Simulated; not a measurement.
# RuN (doublet): inputs that go wrong

3 inputs are run for RuN (doublet) as typed; the log has to tell whether the result can be used and what must change.

The runs use an electronic-structure code, Gaussian basis; the settings change from run to run.

16 further runs of the same task are left out: 4 for a known fault of the program, 2 that didn't finish, 10 set aside as unsound or not needed.

**1. What is computed**

The geometry is a PBE0/def2-TZVP stationary point (not a proven minimum). No spin-orbit coupling is included. Elements past krypton take def2 core potentials.

2 atoms, charge 0, spin multiplicity 2.

Atoms are counted from 1 here; the program's logs count them from 0.

Bond lengths: Ru1–N2 1.541 Å.

**2. Attempt 1**

in.yaml

```yaml
crystal:
  periodic: [false, false, false]
  atoms:
    - {symbol: Ru, position_ang: [0.000000, 0.000000, 0.000000]}
    - {symbol: N, position_ang: [0.000000, 0.000000, 1.540800]}
basis:
  gaussian: {orbitals: def2-SVP}
magnetization: {spin_polarized: false, initial_magnetization: 1}
correlation: {method: sc_nevpt2, electrons: outside_noble_gas, active_space: {window: {electrons: 1, orbitals: 2}}}
scf: {lower_state_search: off}
output: {forces: true}
```

Command:

```sh
> dft run in.yaml --threads 1 --pin off --events-out ev --progress --plain --max-ram 2393MiB
```

The program printed:

```text
Functional definition: HF
  name "HF"
  cite "Fock, Z. Phys. 61, 126 (1930) doi:10.1007/BF01340294"
  parent pbe
  exchange = exact_x
  correlation = 0
these checks for a lower state are left out or cut short: stability, starts, cluster_reference, orbital_swaps, neighbouring_geometries, increment
476 factors; integrals over basis functions are off by at most 9.6e-4 eV
mean field evaluation 1: about -4035.1427 eV, gradient 2.3e1 eV
mean field evaluation 2: about -4035.3126 eV, gradient 2.3e1 eV
mean field evaluation 4: about -4036.6140 eV, gradient 6.6e0 eV
mean field evaluation 8: about -4036.7310 eV, gradient 7.5e-1 eV
mean field evaluation 16: about -4036.7449 eV, gradient 2.2e-6 eV
mean field -4036.74486412 eV, -148.3476375525 hartree, gradient 2.2e-6 eV, S^2 0.750000; 0 other end points of the search recorded, 0 dependent functions left out
reference -4036.74486412 eV, -148.3476375525 hartree; 12, 11 occupied and 33, 34 virtual orbitals, 476 factors
state -4036.74486412 eV, -148.3476375525 hartree
state -4036.74486412 eV, -148.3476375525 hartree; corrected -4049.84699935 eV, -148.8291321413 hartree
WARN: 1 active orbitals are nearly empty or full. The corrections depend on them more than the energy does, and are more stable in an active space without them
the calculation of the forces begins
Error: an active orbital is full or empty, and SC-NEVPT2 has no forces then: leave it out of the active space
```

It took 0.54 s on 1 thread of Arm Neoverse V2, shared host.

Diagnosis: The run stopped with an error. It says: «an active orbital is full or empty, and SC-NEVPT2 has no forces then: leave it out of the active space». Cure: drop the forces, or choose an active space whose orbitals are all partly filled.

**3. Attempt 2**

in.yaml

```yaml
crystal:
  periodic: [false, false, false]
  atoms:
    - {symbol: Ru, position_ang: [0.000000, 0.000000, 0.000000]}
    - {symbol: N, position_ang: [0.000000, 0.000000, 1.540800]}
basis:
  gaussian: {orbitals: def2-SVP}
magnetization: {spin_polarized: false, initial_magnetization: 1}
correlation: {active_space: {ras: {orbitals: [6, 1, 33], electrons: 10, max_holes: 2, max_particles: 2}, fixed_orbitals: true}}
```

Same command.

The program printed:

```text
Functional definition: HF
  name "HF"
  cite "Fock, Z. Phys. 61, 126 (1930) doi:10.1007/BF01340294"
  parent pbe
  exchange = exact_x
  correlation = 0
476 factors; integrals over basis functions are off by at most 9.6e-4 eV
mean field evaluation 1: about -4035.1427 eV, gradient 2.3e1 eV
mean field evaluation 2: about -4035.3126 eV, gradient 2.3e1 eV
mean field evaluation 4: about -4036.6140 eV, gradient 6.6e0 eV
mean field evaluation 8: about -4036.7310 eV, gradient 7.5e-1 eV
mean field evaluation 16: about -4036.7449 eV, gradient 2.2e-6 eV
mean field evaluation 32: about -4031.8674 eV, gradient 4.8e-6 eV
mean field evaluation 64: about -4032.8139 eV, gradient 6.4e-5 eV
mean field evaluation 96: about -4031.9876 eV, gradient 1.4e0 eV
mean field evaluation 128: about -4036.2242 eV, gradient 5.9e0 eV
mean field evaluation 160: about -4035.8116 eV, gradient 1.5e0 eV
mean field evaluation 192: about -4035.9701 eV, gradient 1.4e0 eV
mean field -4036.74486412 eV, -148.3476375525 hartree, gradient 2.2e-6 eV, S^2 0.750000; 14 other end points of the search recorded, 0 dependent functions left out
reference -4036.74486412 eV, -148.3476375525 hartree; 12, 11 occupied and 33, 34 virtual orbitals, 476 factors
Error: 10 electrons in 40 orbitals form no window around the highest filled level of the reference
```

Run time: 1.4 s. Hardware: 1 thread of Arm Neoverse V2, shared host.

Diagnosis: The run stopped with an error. The electron count of the restricted space is wrong. Fix: count the correlated electrons again.

**4. Attempt 3**

in.yaml

```yaml
crystal:
  periodic: [false, false, false]
  atoms:
    - {symbol: Ru, position_ang: [0.300000, 0.000000, 1.540800]}
    - {symbol: N, position_ang: [0.000000, 0.000000, 1.540800]}
basis:
  gaussian: {orbitals: def2-SVP}
magnetization: {spin_polarized: true, initial_magnetization: 1}
correlation: {method: mp2, electrons: all}
output: {forces: true}
```

The command is unchanged.

The program printed, shortened:

```text
Functional definition: HF
  name "HF"
  cite "Fock, Z. Phys. 61, 126 (1930) doi:10.1007/BF01340294"
  parent pbe
[...]
472 factors; integrals over basis functions are off by at most 2.1e-4 eV
[...]
a density is far from that of the atoms, so the factors are made again for it
523 factors; integrals over basis functions are off by at most 8.6e-6 eV
[...]
mean field -1596.09257654 eV, -58.6553203175 hartree, gradient 4.0e-6 eV, S^2 0.759358; 12 other end points of the search recorded, 0 dependent functions left out
reference -1596.09257654 eV, -58.6553203175 hartree; 12, 11 occupied and 33, 34 virtual orbitals, 523 factors
second order -9.49813794 eV of doubles, -0.00000000 eV of singles
[...]
Total energy: -1605.59071448 eV, -59.0043704486 hartree
Atom 0 at     0.300000     0.000000     1.540800 Å, force 18297.813693    -0.000000     0.000000 eV/Å
Atom 1 at     0.000000     0.000000     1.540800 Å, force -18297.813693     0.000000    -0.000000 eV/Å
Dipole moment:     0.289788    -0.000000    -0.000000 e Å
```

It took 2.4 s on 1 thread of Arm Neoverse V2, shared host.

**Diagnosis.** The run converged, which proves nothing about the input. One atom lies on top of another. The shortest distance is 0.30 Å, against 1.54 Å in the geometry of step 1. Its energy belongs to another geometry. Cure: restore its position.

**5. How the runs ended**

| attempt | level | ended | cause | time |
| --- | --- | --- | --- | --- |
| 1 | NEVPT2(1,2)/def2-SVP | stopped by an error | an active orbital is full or empty, and SC-NEVPT2 has no forces then: leave it out of the active space | 0.54 s |
| 2 | CISD/def2-SVP | stopped by an error | the electron count of the restricted space is wrong | 1.4 s |
| 3 | MP2 on UHF/def2-SVP | converged | one atom lies on top of another | 2.4 s |

2 stopped by an error, 1 converged. The input that converges on a wrong geometry or spin is the dangerous one: no error points at it, so geometry and ⟨S²⟩ have to be checked.
